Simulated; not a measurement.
# AlSiGe (quartet): B2PLYP, RPA-PBE over vertical spin and charge gaps, cc-pVTZ

How well do these functionals follow the top wave-function level for AlSiGe (quartet) over vertical spin and charge gaps?

Program: an electronic-structure code, Gaussian basis. Level of theory: cc-pVTZ, all electrons in the functionals, frozen cores in the correlation of double hybrids and RPA. These are calculated values, not measurements.

To be run: B2PLYP, RPA-PBE, at charge 0, quartet; charge 0, doublet; charge 0, sextet; charge 1, triplet; charge 1, quintet.

4 further runs of the same task are left out: 2 for a known fault of the program, 2 set aside as unsound or not needed.

### 1 What is computed

The geometry is a PBE0/def2-TZVP stationary point (not a proven minimum). No spin-orbit coupling is included. The filled d shell of Ge may be among the frozen orbitals whatever the setting's name suggests; the logs give the count.

3 atoms, charge 0, spin multiplicity 4.

Atoms are counted from 1 here; the program's logs count them from 0.

Bond lengths: Al1–Ge2 2.513 Å, Al1–Si3 2.456 Å, Ge2–Si3 2.302 Å. Angles: Ge2–Al1–Si3 55.2°, Al1–Ge2–Si3 61.2°, Al1–Si3–Ge2 63.7°.

No dispersion term is added.

The geometry shown and the zero of energy belong to the point charge 0, quartet. The yardstick, UCCSD(T), and other wave-function levels (R restricted, U unrestricted, valence and pair active spaces) come from earlier runs.

### 2 B2PLYP, charge 0, quartet

Contents of in.yaml:

```yaml
crystal:
  periodic: [false, false, false]
  atoms:
    - {symbol: Al, position_ang: [0.000000, 1.074473, 1.436120]}
    - {symbol: Ge, position_ang: [0.000000, 0.113115, -0.885814]}
    - {symbol: Si, position_ang: [0.000000, -1.324798, 0.911389]}
basis:
  gaussian: {orbitals: cc-pVTZ}
magnetization: {spin_polarized: true, initial_magnetization: 3}
hamiltonian: {xc: {name: B2PLYP}}
correlation: {electrons: outside_noble_gas}
```

The run is started by

```sh
$ dft run in.yaml --threads 2 --pin off --events-out ev --progress --plain --max-ram 16896MiB --backend cuda --devices 0, --max-vram 18GiB
```

The log of the run:

```text
Functional definition: B2PLYP
  name "B2PLYP"
  cite "Grimme, J. Chem. Phys. 124, 034108 (2006) doi:10.1063/1.2148954"
  cite "Becke, Phys. Rev. A 38, 3098 (1988) doi:10.1103/PhysRevA.38.3098"
  cite "Lee, Yang & Parr, Phys. Rev. B 37, 785 (1988) doi:10.1103/PhysRevB.37.785"
  parameter a = 0.53
  parameter c = 0.27
  exchange = (1 - a)*b88_x + a*exact_x
  correlation = (1 - c)*lyp_c + c*(mp2_os + mp2_ss)
723 factors; integrals over basis functions are off by at most 1.2e-3 eV
mean field evaluation 1: about -70970.8664 eV, gradient 9.4e0 eV
mean field evaluation 2: about -70970.9702 eV, gradient 9.2e0 eV
mean field evaluation 4: about -70971.7103 eV, gradient 1.6e0 eV
mean field evaluation 8: about -70971.7446 eV, gradient 1.4e-1 eV
mean field evaluation 16: about -70971.7454 eV, gradient 4.5e-3 eV
mean field evaluation 32: about -70971.7454 eV, gradient 2.1e-5 eV
mean field evaluation 64: about -70971.5887 eV, gradient 1.6e0 eV
mean field -70971.74535755 eV, -2608.1635355131 hartree, gradient 5.8e-7 eV, S^2 3.772820; 6 other end points of the search recorded, 0 dependent functions left out
24 core orbitals not correlated: weight in the atoms' cores, before any rotation towards them, 0.999 or more for the frozen orbitals, at most 0.000 for the correlated occupied ones
reference -70971.74547897 eV, -2608.1635399752 hartree; 7, 4 occupied and 80, 83 virtual orbitals, 723 factors
second order -8.53308508 eV of doubles, -0.00000000 eV of singles
Total energy: -70974.04941194 eV, -2608.2482079502 hartree
```

It took 2.3 s on 1 × H100 (card shared with other runs) with 2 threads of AMD EPYC 7R13, shared host; peak host memory 0.81 GiB.

From the report: ⟨S²⟩ of the determinant 3.773 (pure quartet: 3.75).

### 3 B2PLYP, charge 0, doublet

Edit in.yaml of step 2 so:

```diff
@@ -8,3 +8,3 @@
   gaussian: {orbitals: cc-pVTZ}
-magnetization: {spin_polarized: true, initial_magnetization: 3}
+magnetization: {spin_polarized: true, initial_magnetization: 1}
 hamiltonian: {xc: {name: B2PLYP}}
```

The command is unchanged.

The log of the run, shortened:

```text
Functional definition: B2PLYP
  name "B2PLYP"
  cite "Grimme, J. Chem. Phys. 124, 034108 (2006) doi:10.1063/1.2148954"
  cite "Becke, Phys. Rev. A 38, 3098 (1988) doi:10.1103/PhysRevA.38.3098"
  cite "Lee, Yang & Parr, Phys. Rev. B 37, 785 (1988) doi:10.1103/PhysRevB.37.785"
[...]
723 factors; integrals over basis functions are off by at most 1.2e-3 eV
[...]
mean field -70972.01261611 eV, -2608.1733570841 hartree, gradient 2.9e-6 eV, S^2 0.943047; 6 other end points of the search recorded, 0 dependent functions left out
24 core orbitals not correlated: weight in the atoms' cores, before any rotation towards them, 1.000 or more for the frozen orbitals, at most 0.000 for the correlated occupied ones
reference -70972.01273798 eV, -2608.1733615626 hartree; 6, 5 occupied and 81, 82 virtual orbitals, 723 factors
second order -9.14617369 eV of doubles, -0.00000000 eV of singles
Total energy: -70974.48220487 eV, -2608.2641127972 hartree
```

Wall time 14 s (1 × H100 (card shared with other runs) with 2 threads of AMD EPYC 7R13, shared host); peak host memory 0.81 GiB.

From the report: ⟨S²⟩ of the determinant 0.943 (pure doublet: 0.75).

From charge 0, quartet: -0.433 eV.

### 4 B2PLYP, charge 0, sextet

Edit in.yaml of step 3 so:

```diff
@@ -8,3 +8,3 @@
   gaussian: {orbitals: cc-pVTZ}
-magnetization: {spin_polarized: true, initial_magnetization: 1}
+magnetization: {spin_polarized: true, initial_magnetization: 5}
 hamiltonian: {xc: {name: B2PLYP}}
```

Same command.

The log of the run, shortened:

```text
Functional definition: B2PLYP
  name "B2PLYP"
  cite "Grimme, J. Chem. Phys. 124, 034108 (2006) doi:10.1063/1.2148954"
  cite "Becke, Phys. Rev. A 38, 3098 (1988) doi:10.1103/PhysRevA.38.3098"
  cite "Lee, Yang & Parr, Phys. Rev. B 37, 785 (1988) doi:10.1103/PhysRevB.37.785"
[...]
723 factors; integrals over basis functions are off by at most 1.2e-3 eV
[...]
mean field -70970.06980314 eV, -2608.1019600244 hartree, gradient 6.0e-6 eV, S^2 8.762220; 2 other end points of the search recorded, 0 dependent functions left out
24 core orbitals not correlated: weight in the atoms' cores, before any rotation towards them, 0.999 or more for the frozen orbitals, at most 0.000 for the correlated occupied ones
reference -70970.06992615 eV, -2608.1019645448 hartree; 8, 3 occupied and 79, 84 virtual orbitals, 723 factors
second order -7.25421664 eV of doubles, -0.00000000 eV of singles
Total energy: -70972.02856464 eV, -2608.1739431817 hartree
```

Run time: 2.3 s. Hardware: 1 × H100 (card shared with other runs) with 2 threads of AMD EPYC 7R13, shared host; peak host memory 0.81 GiB.

From the report: ⟨S²⟩ of the determinant 8.762 (pure sextet: 8.75).

From charge 0, quartet: +2.021 eV.

### 5 B2PLYP, charge 1, triplet

Edit in.yaml of step 4 so:

```diff
@@ -8,3 +8,4 @@
   gaussian: {orbitals: cc-pVTZ}
-magnetization: {spin_polarized: true, initial_magnetization: 5}
+total_charge: 1
+magnetization: {spin_polarized: true, initial_magnetization: 2}
 hamiltonian: {xc: {name: B2PLYP}}
```

Same command.

The log of the run, shortened:

```text
Functional definition: B2PLYP
  name "B2PLYP"
  cite "Grimme, J. Chem. Phys. 124, 034108 (2006) doi:10.1063/1.2148954"
  cite "Becke, Phys. Rev. A 38, 3098 (1988) doi:10.1103/PhysRevA.38.3098"
  cite "Lee, Yang & Parr, Phys. Rev. B 37, 785 (1988) doi:10.1103/PhysRevB.37.785"
[...]
723 factors; integrals over basis functions are off by at most 1.2e-3 eV
[...]
mean field -70964.73952988 eV, -2607.9060760950 hartree, gradient 5.0e-8 eV, S^2 2.031176; 6 other end points of the search recorded, 0 dependent functions left out
24 core orbitals not correlated: weight in the atoms' cores, before any rotation towards them, 1.000 or more for the frozen orbitals, at most 0.000 for the correlated occupied ones
reference -70964.73965452 eV, -2607.9060806754 hartree; 6, 4 occupied and 81, 83 virtual orbitals, 723 factors
second order -8.16225885 eV of doubles, -0.00000000 eV of singles
Total energy: -70966.94346441 eV, -2607.9870691951 hartree
```

Wall time 3.7 s (1 × H100 (card shared with other runs) with 2 threads of AMD EPYC 7R13, shared host); peak host memory 0.81 GiB.

From the report: ⟨S²⟩ of the determinant 2.031 (pure triplet: 2.00).

From charge 0, quartet: +7.106 eV.

### 6 B2PLYP, charge 1, quintet

Edit in.yaml of step 5 so:

```diff
@@ -9,3 +9,3 @@
 total_charge: 1
-magnetization: {spin_polarized: true, initial_magnetization: 2}
+magnetization: {spin_polarized: true, initial_magnetization: 4}
 hamiltonian: {xc: {name: B2PLYP}}
```

Launched as before.

The log of the run, shortened:

```text
Functional definition: B2PLYP
  name "B2PLYP"
  cite "Grimme, J. Chem. Phys. 124, 034108 (2006) doi:10.1063/1.2148954"
  cite "Becke, Phys. Rev. A 38, 3098 (1988) doi:10.1103/PhysRevA.38.3098"
  cite "Lee, Yang & Parr, Phys. Rev. B 37, 785 (1988) doi:10.1103/PhysRevB.37.785"
[...]
723 factors; integrals over basis functions are off by at most 1.2e-3 eV
[...]
mean field -70964.38527896 eV, -2607.8930576140 hartree, gradient 7.9e-6 eV, S^2 6.013645; 2 other end points of the search recorded, 0 dependent functions left out
24 core orbitals not correlated: weight in the atoms' cores, before any rotation towards them, 1.000 or more for the frozen orbitals, at most 0.000 for the correlated occupied ones
reference -70964.38540392 eV, -2607.8930622059 hartree; 7, 3 occupied and 80, 84 virtual orbitals, 723 factors
second order -6.89797843 eV of doubles, -0.00000000 eV of singles
Total energy: -70966.24785810 eV, -2607.9615061345 hartree
```

Run time: 1.6 s. Hardware: 1 × H100 (card shared with other runs) with 2 threads of AMD EPYC 7R13, shared host; peak host memory 0.81 GiB.

From the report: ⟨S²⟩ of the determinant 6.014 (pure quintet: 6.00).

From charge 0, quartet: +7.802 eV.

### 7 RPA-PBE, charge 0, quartet

Contents of in.yaml:

```yaml
crystal:
  periodic: [false, false, false]
  atoms:
    - {symbol: Al, position_ang: [0.000000, 1.074473, 1.436120]}
    - {symbol: Ge, position_ang: [0.000000, 0.113115, -0.885814]}
    - {symbol: Si, position_ang: [0.000000, -1.324798, 0.911389]}
basis:
  gaussian: {orbitals: cc-pVTZ}
magnetization: {spin_polarized: true, initial_magnetization: 3}
hamiltonian: {xc: {name: PBE}}
correlation: {method: rpa, electrons: outside_noble_gas}
```

Launched as before.

The log of the run, shortened:

```text
Functional definition: PBE
  name "PBE"
  cite "Perdew, Burke & Ernzerhof, Phys. Rev. Lett. 77, 3865 (1996) doi:10.1103/PhysRevLett.77.3865"
  parent pbe
[...]
723 factors; integrals over basis functions are off by at most 1.2e-3 eV
[...]
mean field -70975.76573510 eV, -2608.3112816632 hartree, gradient 2.6e-6 eV, S^2 3.758089; 11 other end points of the search recorded, 0 dependent functions left out
24 core orbitals not correlated: weight in the atoms' cores, before any rotation towards them, 0.999 or more for the frozen orbitals, at most 0.001 for the correlated occupied ones
reference -70917.27170403 eV, -2606.1616656698 hartree; 7, 4 occupied and 80, 83 virtual orbitals, 723 factors
Total energy: -70929.33924148 eV, -2606.6051394916 hartree
```

Run time: 4.8 s. Hardware: 1 × H100 (card shared with other runs) with 2 threads of AMD EPYC 7R13, shared host; peak host memory 0.88 GiB.

From the report: ⟨S²⟩ of the determinant 3.758 (pure quartet: 3.75).

### 8 RPA-PBE, charge 0, doublet

Edit in.yaml of step 7 so:

```diff
@@ -8,3 +8,3 @@
   gaussian: {orbitals: cc-pVTZ}
-magnetization: {spin_polarized: true, initial_magnetization: 3}
+magnetization: {spin_polarized: true, initial_magnetization: 1}
 hamiltonian: {xc: {name: PBE}}
```

The command is unchanged.

The log of the run, shortened:

```text
Functional definition: PBE
  name "PBE"
  cite "Perdew, Burke & Ernzerhof, Phys. Rev. Lett. 77, 3865 (1996) doi:10.1103/PhysRevLett.77.3865"
  parent pbe
[...]
723 factors; integrals over basis functions are off by at most 1.2e-3 eV
[...]
mean field -70976.15914037 eV, -2608.3257390401 hartree, gradient 6.2e-6 eV, S^2 0.756622; 6 other end points of the search recorded, 0 dependent functions left out
24 core orbitals not correlated: weight in the atoms' cores, before any rotation towards them, 0.999 or more for the frozen orbitals, at most 0.000 for the correlated occupied ones
reference -70917.05469427 eV, -2606.1536907081 hartree; 6, 5 occupied and 81, 82 virtual orbitals, 723 factors
Total energy: -70929.88938544 eV, -2606.6253569093 hartree
```

Wall time 8.5 s (1 × H100 (card shared with other runs) with 2 threads of AMD EPYC 7R13, shared host); peak host memory 0.89 GiB.

From the report: ⟨S²⟩ of the determinant 0.757 (pure doublet: 0.75).

From charge 0, quartet: -0.550 eV.

### 9 RPA-PBE, charge 0, sextet

Edit in.yaml of step 8 so:

```diff
@@ -8,3 +8,3 @@
   gaussian: {orbitals: cc-pVTZ}
-magnetization: {spin_polarized: true, initial_magnetization: 1}
+magnetization: {spin_polarized: true, initial_magnetization: 5}
 hamiltonian: {xc: {name: PBE}}
```

Same command.

The log of the run, shortened:

```text
Functional definition: PBE
  name "PBE"
  cite "Perdew, Burke & Ernzerhof, Phys. Rev. Lett. 77, 3865 (1996) doi:10.1103/PhysRevLett.77.3865"
  parent pbe
[...]
723 factors; integrals over basis functions are off by at most 1.2e-3 eV
[...]
mean field -70973.79672649 eV, -2608.2389219312 hartree, gradient 2.4e-6 eV, S^2 8.753366; 4 other end points of the search recorded, 0 dependent functions left out
24 core orbitals not correlated: weight in the atoms' cores, before any rotation towards them, 0.999 or more for the frozen orbitals, at most 0.001 for the correlated occupied ones
reference -70916.25016981 eV, -2606.1241249798 hartree; 8, 3 occupied and 79, 84 virtual orbitals, 723 factors
Total energy: -70927.35982524 eV, -2606.5323972865 hartree
```

It took 2.1 s on 1 × H100 (card shared with other runs) with 2 threads of AMD EPYC 7R13, shared host; peak host memory 0.88 GiB.

From the report: ⟨S²⟩ of the determinant 8.753 (pure sextet: 8.75).

From charge 0, quartet: +1.979 eV.

### 10 RPA-PBE, charge 1, triplet

Edit in.yaml of step 9 so:

```diff
@@ -8,3 +8,4 @@
   gaussian: {orbitals: cc-pVTZ}
-magnetization: {spin_polarized: true, initial_magnetization: 5}
+total_charge: 1
+magnetization: {spin_polarized: true, initial_magnetization: 2}
 hamiltonian: {xc: {name: PBE}}
```

Same command.

The log of the run, shortened:

```text
Functional definition: PBE
  name "PBE"
  cite "Perdew, Burke & Ernzerhof, Phys. Rev. Lett. 77, 3865 (1996) doi:10.1103/PhysRevLett.77.3865"
  parent pbe
[...]
723 factors; integrals over basis functions are off by at most 1.2e-3 eV
[...]
mean field -70968.53585653 eV, -2608.0455885260 hartree, gradient 5.4e-6 eV, S^2 2.008668; 13 other end points of the search recorded, 0 dependent functions left out
24 core orbitals not correlated: weight in the atoms' cores, before any rotation towards them, 0.999 or more for the frozen orbitals, at most 0.001 for the correlated occupied ones
reference -70910.43431950 eV, -2605.9103964230 hartree; 6, 4 occupied and 81, 83 virtual orbitals, 723 factors
Total energy: -70922.00340528 eV, -2606.3355524834 hartree
```

It took 4.5 s on 1 × H100 (card shared with other runs) with 2 threads of AMD EPYC 7R13, shared host; peak host memory 0.88 GiB.

From the report: ⟨S²⟩ of the determinant 2.009 (pure triplet: 2.00).

From charge 0, quartet: +7.336 eV.

### 11 RPA-PBE, charge 1, quintet

Edit in.yaml of step 10 so:

```diff
@@ -9,3 +9,3 @@
 total_charge: 1
-magnetization: {spin_polarized: true, initial_magnetization: 2}
+magnetization: {spin_polarized: true, initial_magnetization: 4}
 hamiltonian: {xc: {name: PBE}}
```

Launched as before.

The log of the run, shortened:

```text
Functional definition: PBE
  name "PBE"
  cite "Perdew, Burke & Ernzerhof, Phys. Rev. Lett. 77, 3865 (1996) doi:10.1103/PhysRevLett.77.3865"
  parent pbe
[...]
723 factors; integrals over basis functions are off by at most 1.2e-3 eV
[...]
mean field -70967.88477229 eV, -2608.0216616215 hartree, gradient 3.7e-6 eV, S^2 6.002710; 5 other end points of the search recorded, 0 dependent functions left out
24 core orbitals not correlated: weight in the atoms' cores, before any rotation towards them, 0.999 or more for the frozen orbitals, at most 0.001 for the correlated occupied ones
reference -70910.66331270 eV, -2605.9188117678 hartree; 7, 3 occupied and 80, 84 virtual orbitals, 723 factors
Total energy: -70921.25689464 eV, -2606.3081187235 hartree
```

Run time: 2.4 s. Hardware: 1 × H100 (card shared with other runs) with 2 threads of AMD EPYC 7R13, shared host; peak host memory 0.89 GiB.

From the report: ⟨S²⟩ of the determinant 6.003 (pure quintet: 6.00).

From charge 0, quartet: +8.082 eV.

### 12 The comparison

No level is safe as a reference over these points; UCCSD(T) serves as a yardstick only. It comes from earlier runs at the same points. Energies in eV, counted from charge 0, quartet; blanks weren't run or aren't comparable.

| level | quartet to doublet | quartet to sextet | ionisation to the triplet cation | ionisation to the quintet cation |
| --- | --- | --- | --- | --- |
| UCCSD(T) | -0.439 | 1.899 | 7.233 | 7.837 |
| B2PLYP | -0.433 | 2.021 | 7.106 | 7.802 |
| RPA-PBE | -0.550 | 1.979 | 7.336 | 8.082 |

Largest miss and mean time a point (UCCSD(T) took 18 s a point; shared hosts):

| level | largest miss (eV) | where | time a point |
| --- | --- | --- | --- |
| B2PLYP | -0.127 | ionisation to the triplet cation | 4.8 s |
| RPA-PBE | +0.245 | ionisation to the quintet cation | 4.5 s |

### 13 Results

| quantity | value |
| --- | --- |
| quartet to doublet, UCCSD(T) | -0.439 eV |
| quartet to sextet, UCCSD(T) | 1.899 eV |
| ionisation to the triplet cation, UCCSD(T) | 7.233 eV |
| ionisation to the quintet cation, UCCSD(T) | 7.837 eV |
| largest miss, B2PLYP | -0.127 eV (ionisation to the triplet cation) |
| largest miss, RPA-PBE | +0.245 eV (ionisation to the quintet cation) |

Of the functionals, B2PLYP keep the smallest largest miss at the points compared (at most 0.127 eV) and RPA-PBE strays most (0.245 eV, at ionisation to the quintet cation). Functionals and the yardstick converge differently with the basis, so part of each miss in cc-pVTZ is the basis. The yardstick itself may be off where one determinant is a poor start.
